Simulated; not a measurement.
# MnCo: competing magnetic orders

Aim: compare arrangements of the moments in a cell of MnCo: parallel, none, and patterns of up and down. The runs shown use PAW and LAPW. Its runs: parallel moments (PAW and LAPW); no spin polarisation (PAW); moments start +- (PAW and LAPW).

Method: DFT PBE, with the methods named in each step.

## (1) Starting point

The structure is cubic, space group Pm-3m (No. 221). The conventional cell has a = 2.854 Å, b = 2.854 Å, c = 2.854 Å, α = 90.00°, β = 90.00°, γ = 90.00°. Around Mn (site symmetry m-3m) lie 8 Co at 2.47 Å. Co (site symmetry m-3m) has 8 Mn at 2.47 Å as nearest neighbours.

As a file:

```cif
data_structure
_symmetry_space_group_name_H-M 'P 1'
_symmetry_Int_Tables_number 1
_cell_length_a 2.8536
_cell_length_b 2.8536
_cell_length_c 2.8536
_cell_angle_alpha 90.000
_cell_angle_beta 90.000
_cell_angle_gamma 90.000
_cell_volume 23.24
loop_
_atom_site_label
_atom_site_type_symbol
_atom_site_fract_x
_atom_site_fract_y
_atom_site_fract_z
_atom_site_occupancy
Mn1 Mn 0.00000 0.00000 0.00000 1
Co1 Co 0.50000 0.50000 0.50000 1
```

In patterns such as +-, the signs follow the magnetic atoms in the order of the input.

Atoms are numbered in the order of the input: Mn1, Co2.

## (2) Parallel moments, PAW

File input.yaml:

```yaml
crystal:
  lattice:
    - [2.8536, 0.0, 0.0]
    - [0.0, 2.8536, 0.0]
    - [0.0, 0.0, 2.8536]
  atoms:
    - { symbol: Mn, position: [0.0, 0.0, 0.0], spin: 4.0 }
    - { symbol: Co, position: [0.5, 0.5, 0.5], spin: 2.0 }
magnetization:
  spin_polarized: true
kpoints:
  mp_grid: { grid: [13, 13, 13] }
scf:
  occupations: { method: fermi_dirac, width: 0.1 }
  lower_state_search: "off"
hamiltonian:
  xc: pbe
  pseudopotentials: { kind: paw }
output:
  forces: true
  stress: true
  eigenvalues: true
  populations: true
  write_density: true
  write_potential: true
  elf: true
  volumetric_format: npy
```

Started as:

```
> dft run input.yaml --threads 1 --pin off --max-ram 3072MiB --backend cpu --events-out ev --progress --plain --runs-dir out
```

Standard output:

```text
Engine: dft
Pseudopotentials: kind: paw
Pseudopotential: Mn, paw, valence charge 15, recommended cutoff 420 eV (normal)
Pseudopotential: Co, paw, valence charge 17, recommended cutoff 420 eV (normal)
Functional definition: PBE
  parameter kappa = 0.804
  parameter beta = 0.06672455060314922
  exchange = pbe_x(kappa = kappa, mu = beta*pi^2/3)
  correlation = pbe_c(beta = beta)
Crystal: 2 atoms, lattice volume = 23.237 Å³
Basis set: ecut = 420 eV, 461 PW (Γ), exchange–correlation on 40×40×40 points (8 copies of the dense FFT grid, shifted against one another)
Bands: 23, of which v1, the nominal top of the filled ones, is band 16 counted from 1 (15 counted from 0)
Symmetry: 48 space group operations
Space group: Pm-3m (ITA 221), of the structure as read, at distance tolerance 2.9e-5 Å
Magnetic group: BNS 221.92 (UNI 1594), of the structure as read, at distance tolerance 2.9e-5 Å
k-points: 84 of 2197
Non-local potential: Mn, projectors of the file, l = 0: 3, l = 1: 2, l = 2: 3, l = 3: 1
Non-local potential: Co, projectors of the file, l = 0: 3, l = 1: 2, l = 2: 3, l = 3: 1
PAW form: soft (Blöchl's): semilocal exchange-correlation on the pseudo side does not see the compensation charge
PAW one-centre angular grid: Mn, 590 points (default); XC on 64 Gauss nodes
PAW one-centre angular grid: Co, 590 points (default); XC on 64 Gauss nodes
Initial density: superposition of atomic densities (chi_scale 0.1, normalization cell)
Starting moments: Σ|m| = 6 μB on 2 of 2 sites
Initial wavefunctions: pseudopotential atomic-orbital guess
Functional: x = pbe(κ = 0.804, μ = 0.2195149727645171), c = pbe(β = 0.06672455060314922)
SCF iter   1: F=—  HF=-9024.514580 eV  |F-HF|=—  |Δ(HF+E_count)|=         —  Δρ=1.17e-1 (↑1.17e-1 ↓9.36e-2)  dr2=2.81e0  dr2_m=1.79e0  M=4.167 μB ∫|m|=4.194 μB  β_m=0.30  ethr=3.10e-3  ⟨swp⟩=4.3  Hψ=13915  notcnv=0
preconditioner: auto → none  [metal: Δε(μ)=0.017 eV  Ē_g=8.965 eV  σ=0.100 eV  W_gap=0.04  n_scr=6 (ndim 8)  ℏωp=30.8 eV  f_vac=0.000  D(μ)=2.50/eV (n_scr^D=32)  sad-step TF]
SCF iter   2: F=—  HF=-9024.891694 eV  |F-HF|=—  |Δ(HF+E_count)|=   3.77e-1  Δρ=1.13e-1 (↑6.97e-2 ↓1.13e-1)  dr2=4.44e0  dr2_m=4.88e-1  M=4.449 μB ∫|m|=4.509 μB  β_m=0.30  ethr=3.10e-3  ⟨swp⟩=2.9  Hψ=7636  notcnv=0  defer=106
SCF iter   3: F=—  HF=-9024.836662 eV  |F-HF|=—  |Δ(HF+E_count)|=   5.50e-2  Δρ=4.99e-2 (↑4.05e-2 ↓4.99e-2)  dr2=1.81e-1  dr2_m=3.99e-1  M=4.185 μB ∫|m|=4.257 μB  β_m=0.30  ethr=3.10e-3  ⟨swp⟩=2.2  Hψ=5786  notcnv=0  defer=106
SCF iter   4: F=—  HF=-9024.920056 eV  |F-HF|=—  |Δ(HF+E_count)|=   8.34e-2  Δρ=3.23e-2 (↑3.16e-2 ↓3.23e-2)  dr2=1.31e-2  dr2_m=2.08e-1  M=4.143 μB ∫|m|=4.236 μB  β_m=0.30  ethr=5.66e-4  ⟨swp⟩=2.0  Hψ=6066  notcnv=0  defer=71
SCF iter   5: F=—  HF=-9024.975844 eV  |F-HF|=—  |Δ(HF+E_count)|=   5.58e-2  Δρ=2.49e-2 (↑2.15e-2 ↓2.49e-2)  dr2=1.23e-2  dr2_m=1.13e-1  M=4.115 μB ∫|m|=4.223 μB  β_m=0.30  ethr=4.10e-5  ⟨swp⟩=2.0  Hψ=7181  notcnv=0  defer=71
SCF iter   6: F=—  HF=-9025.007318 eV  |F-HF|=—  |Δ(HF+E_count)|=   3.15e-2  Δρ=1.97e-2 (↑1.97e-2 ↓1.76e-2)  dr2=1.59e-3  dr2_m=7.34e-2  M=4.077 μB ∫|m|=4.197 μB  β_m=0.30  ethr=3.84e-5  ⟨swp⟩=2.1  Hψ=5077  notcnv=0  defer=71
SCF iter   7: F=—  HF=-9025.025174 eV  |F-HF|=—  |Δ(HF+E_count)|=   1.79e-2  Δρ=1.36e-2 (↑1.36e-2 ↓1.36e-2)  dr2=1.12e-3  dr2_m=3.89e-2  M=4.066 μB ∫|m|=4.193 μB  β_m=0.30  ethr=4.97e-6  ⟨swp⟩=2.0  Hψ=6146  notcnv=0  defer=71
Mixer restart at iter 7: flushing history
spin-set hold released at iteration 7 (site moments contracting): the magnetisation degrees of freedom join the quasi-Newton model from the next iteration; the mixer history was flushed
SCF iter   8: F=—  HF=-9025.036180 eV  |F-HF|=—  |Δ(HF+E_count)|=   1.10e-2  Δρ=1.10e-2 (↑1.07e-2 ↓1.10e-2)  dr2=2.04e-2  dr2_m=1.96e-2  M=4.057 μB ∫|m|=4.194 μB  β_m=0.54  ethr=3.49e-6  ⟨swp⟩=2.0  Hψ=6118  notcnv=0  defer=71
SCF iter   9: F=—  HF=-9025.098782 eV  |F-HF|=—  |Δ(HF+E_count)|=   6.26e-2  Δρ=4.25e-2 (↑2.88e-2 ↓4.25e-2)  dr2=9.83e-1  dr2_m=2.56e-2  M=4.036 μB ∫|m|=4.160 μB  β_m=0.15  ethr=3.49e-6  ⟨swp⟩=2.8  Hψ=8295  notcnv=0  defer=71  recentre
SCF iter  10: F=—  HF=-9025.043237 eV  |F-HF|=—  |Δ(HF+E_count)|=   5.55e-2  Δρ=5.81e-3 (↑5.81e-3 ↓5.73e-3)  dr2=1.85e-5  dr2_m=7.08e-3  M=4.045 μB ∫|m|=4.187 μB  β_m=0.38  ethr=3.49e-6  ⟨swp⟩=2.1  Hψ=8918  notcnv=0  defer=40
SCF iter  11: F=—  HF=-9025.047762 eV  |F-HF|=—  |Δ(HF+E_count)|=   4.52e-3  Δρ=9.42e-4 (↑3.32e-4 ↓9.42e-4)  dr2=2.57e-4  dr2_m=4.49e-5  M=4.031 μB ∫|m|=4.184 μB  β_m=0.58  ethr=5.77e-8  ⟨swp⟩=3.3  Hψ=8265  notcnv=0  defer=35
SCF iter  12: F=—  HF=-9025.047790 eV  |F-HF|=—  |Δ(HF+E_count)|=   2.81e-5  Δρ=3.90e-4 (↑1.67e-4 ↓3.90e-4)  dr2=2.83e-5  dr2_m=9.37e-6  M=4.030 μB ∫|m|=4.185 μB  β_m=0.72  ethr=5.77e-8  ⟨swp⟩=2.2  Hψ=5634  notcnv=0  defer=35
SCF iter  13: F=—  HF=-9025.047811 eV  |F-HF|=—  |Δ(HF+E_count)|=   2.06e-5  Δρ=4.74e-4 (↑4.74e-4 ↓2.43e-4)  dr2=8.75e-5  dr2_m=4.71e-6  M=4.031 μB ∫|m|=4.186 μB  β_m=0.72  ethr=5.77e-8  ⟨swp⟩=2.0  Hψ=6597  notcnv=0  defer=35
SCF iter  14: F=—  HF=-9025.047795 eV  |F-HF|=—  |Δ(HF+E_count)|=   1.57e-5  Δρ=1.18e-4 (↑1.66e-5 ↓1.18e-4)  dr2=2.58e-6  dr2_m=7.70e-7  M=4.031 μB ∫|m|=4.186 μB  β_m=0.86  ethr=5.77e-8  ⟨swp⟩=2.0  Hψ=6005  notcnv=0  defer=35
SCF iter  15: F=—  HF=-9025.047795 eV  |F-HF|=—  |Δ(HF+E_count)|=   2.77e-8  Δρ=4.25e-5 (↑1.82e-5 ↓4.25e-5)  dr2=5.05e-7  dr2_m=5.17e-8  M=4.031 μB ∫|m|=4.186 μB  β_m=0.93  ethr=8.05e-9  ⟨swp⟩=1.0  Hψ=3828  notcnv=0  defer=35
SCF iter  16: F=-9025.047795 eV  HF=-9025.047795 eV  |F-HF|=9.89e-8  |Δ(HF+E_count)|=   1.52e-8  Δρ=1.30e-5 (↑1.30e-5 ↓1.12e-5)  dr2=9.99e-8  dr2_m=1.37e-9  M=4.031 μB ∫|m|=4.186 μB  ethr=3.13e-10  ⟨swp⟩=6.9  Hψ=22279  notcnv=0
SCF 1 converged in 16 iterations: F = -9025.047795 eV  dr2 = 9.99e-8
SCF converged after 16 iterations
Magnetization: 4.0305 μB (18.0153 up, 13.9847 down)
Absolute magnetization: 4.1862 μB (∫|ρ↑−ρ↓|, with the PAW one-centre terms)
Spin contamination: 0.0917 ħ² per cell (⟨S²⟩ above its minimum at these occupations)
Per-site moments (μB) at R_I (Å): [(2.754047667962336, 1.0194071630487007), (1.263078999121805, 1.0194071630487007)]
Free energy (F): -9025.047795 eV
Harris-Foulkes:  -9025.047795 eV  (|F-HF|=9.89e-8)
Internal energy: -9024.990305 eV  (E = F + TS)
E sigma→0 (E₀):  -9025.019050 eV
Entropy (-TS):   -0.057490 eV (-28.745 meV/atom)
Fermi energy:    17.960962 eV
--- Per-component energies (eV) ---
  E_band       = -444.029481
  E_kinetic    = 758.286804
  E_local      = -4599.102567  (includes V_loc(G=0)·N_el)
  E_nonlocal   = 696.200552
  E_hartree    = 1919.432840
  E_xc         = -273.068726
  E_vxc        = -351.205170  (∫ρ·V_xc dr)
  E_paw        = -2815.270092  (= ΣΔE_a)
  E_vpaw       = -787.068187  (= ΣTr[D̂ρ^β])
  E_aug_tail   = 0.000040  (compensation charges beyond the density's cutoff)
  E_ewald      = -4711.469156
  E_smearing   = -0.057490  (= −TS)
  E_closure    = 0.000000  (closes the sum)
  Σ components = -9025.047795   (vs F -9025.047795, Δ=0.00e0)
--- Forces (eV/Å), atoms counted from 1 ---
  atom   1  Mn    -0.00000000     0.00000000    -0.00000000
  atom   2  Co     0.00000000    -0.00000000     0.00000000
  max |Σ_I F_I| component: 2.12e-28 eV/Å
--- Stress (GPa, compression-positive) ---
       -0.029430       0.000000       0.000000
       -0.000000      -0.029430       0.000000
        0.000000       0.000000      -0.029430
  P = ⅓ Tr σ = -0.0294 GPa (-0.294 kbar)
--- Band table (eV; the first three rows and the last of 168) ---
  k-point 0 ↑: bands = ["-77.6795", "-62.4365", "-40.9265", "-40.9265", "-40.9265", "-31.1229", "-31.1229", "-31.1229", "9.4151", "13.1684", "13.1684", "15.7800", "15.7800", "15.7800", "16.9119", "16.9119", "18.2189", "18.2189", "18.2189", "27.4452", "27.4452", "27.4452", "33.2670"]
  k-point 1 ↑: bands = ["-77.6793", "-62.4360", "-40.9285", "-40.9262", "-40.9262", "-31.1286", "-31.1226", "-31.1226", "9.5366", "13.2203", "13.2209", "15.7785", "15.7785", "15.8129", "16.8574", "16.9337", "18.1116", "18.1116", "18.1828", "26.6292", "27.6792", "27.6792", "33.2955"]
  k-point 2 ↑: bands = ["-77.6788", "-62.4348", "-40.9343", "-40.9255", "-40.9255", "-31.1446", "-31.1218", "-31.1218", "9.8945", "13.3646", "13.3735", "15.7785", "15.7785", "15.9098", "16.6966", "16.9964", "17.8259", "17.8259", "18.0770", "24.9166", "28.3435", "28.3435", "33.3835"]
  k-point 83 ↓: bands = ["-76.0995", "-59.2869", "-39.4277", "-39.4276", "-39.4276", "-28.1508", "-28.1508", "-28.1507", "15.5826", "15.6387", "15.6387", "16.2878", "16.3414", "16.3414", "18.8514", "18.8514", "20.7611", "20.7611", "25.7029", "26.5800", "26.5800", "27.5176", "28.1095"]
--- Löwdin populations: 2 sites ---
  site symbol       q [e]    m [muB]
     0     Mn     14.7455     2.9271
     1     Co     16.8133     1.2061
  spilling = 0.013788 (of n_electrons = 32.000000)
```

It took 7.2 s on 1 thread of Intel Xeon Platinum 8488C (Sapphire Rapids), shared host; peak memory 0.39 GiB.

Result: total moment 4.03 μB; site moments Mn1 2.75, Co2 1.26 μB; pressure -0.03 GPa; no gap.

Density in a lattice plane of the grid's cell (edges 2.85 and 2.85 Å, at 0.000 of the third edge), which holds Mn.

Ten even steps from ' ' (0.23 e/Å³) to '@' (28.39 e/Å³):
```
%%##**==::..                          ..::==**##
**++==--..                              ..--==++
----::....                              ....::--
......                                      ....
                                                
                                                
                                                
                                                
                                                
                                                
                                                
                                                
                                                
                                                
                                                
......                                      ....
----::....                              ....::--
**++==--..                              ..--==++
%%##**==::..                          ..::==**##
@@%%##==::..                          ..::==##%%
```
Columns run along the first of these edges and rows up along the second, over one cell in 24 and 20 even steps from the bottom left corner. Atoms in the plane (fractional): Mn at (0.00, 0.00).

ELF in the same plane.

Values, 12 rows by 12 columns:
```
0.85 0.78 0.59 0.31 0.15 0.22 0.29 0.22 0.15 0.31 0.59 0.78
0.66 0.59 0.41 0.22 0.17 0.28 0.34 0.28 0.17 0.22 0.41 0.59
0.37 0.31 0.22 0.17 0.24 0.35 0.38 0.35 0.24 0.17 0.22 0.31
0.15 0.15 0.17 0.24 0.34 0.38 0.39 0.38 0.34 0.24 0.17 0.15
0.19 0.22 0.28 0.35 0.38 0.38 0.38 0.38 0.38 0.35 0.28 0.22
0.26 0.29 0.34 0.38 0.39 0.38 0.37 0.38 0.39 0.38 0.34 0.29
0.19 0.22 0.28 0.35 0.38 0.38 0.38 0.38 0.38 0.35 0.28 0.22
0.15 0.15 0.17 0.24 0.34 0.38 0.39 0.38 0.34 0.24 0.17 0.15
0.37 0.31 0.22 0.17 0.24 0.35 0.38 0.35 0.24 0.17 0.22 0.31
0.66 0.59 0.41 0.22 0.17 0.28 0.34 0.28 0.17 0.22 0.41 0.59
0.85 0.78 0.59 0.31 0.15 0.22 0.29 0.22 0.15 0.31 0.59 0.78
0.90 0.85 0.66 0.37 0.15 0.19 0.26 0.19 0.15 0.37 0.66 0.85
```
Columns run along the first of these edges and rows up along the second, over one cell in 12 and 12 even steps from the bottom left corner. Atoms in the plane (fractional): Mn at (0.00, 0.00).

Both are smooth fields of the valence electrons: close to the nuclei they are not physical.

Spin density (up less down) in a lattice plane of the grid's cell (edges 2.85 and 2.85 Å, at 0.000 of the third edge), which holds Mn.

Values in e/Å³, 12 rows by 12 columns:
```
 4.28  2.99  1.29  0.42  0.12  0.04  0.02  0.04  0.12  0.42  1.29  2.99
 1.87  1.29  0.57  0.21  0.06  0.01  0.00  0.01  0.06  0.21  0.57  1.29
 0.58  0.42  0.21  0.08  0.02 -0.01 -0.01 -0.01  0.02  0.08  0.21  0.42
 0.15  0.12  0.06  0.02 -0.01 -0.02 -0.02 -0.02 -0.01  0.02  0.06  0.12
 0.05  0.04  0.01 -0.01 -0.02 -0.03 -0.03 -0.03 -0.02 -0.01  0.01  0.04
 0.02  0.02  0.00 -0.01 -0.02 -0.03 -0.04 -0.03 -0.02 -0.01  0.00  0.02
 0.05  0.04  0.01 -0.01 -0.02 -0.03 -0.03 -0.03 -0.02 -0.01  0.01  0.04
 0.15  0.12  0.06  0.02 -0.01 -0.02 -0.02 -0.02 -0.01  0.02  0.06  0.12
 0.58  0.42  0.21  0.08  0.02 -0.01 -0.01 -0.01  0.02  0.08  0.21  0.42
 1.87  1.29  0.57  0.21  0.06  0.01  0.00  0.01  0.06  0.21  0.57  1.29
 4.28  2.99  1.29  0.42  0.12  0.04  0.02  0.04  0.12  0.42  1.29  2.99
 6.03  4.28  1.87  0.58  0.15  0.05  0.02  0.05  0.15  0.58  1.87  4.28
```
Columns run along the first of these edges and rows up along the second, over one cell in 12 and 12 even steps from the bottom left corner. Atoms in the plane (fractional): Mn at (0.00, 0.00).

(Continued in part 2 of 4.)
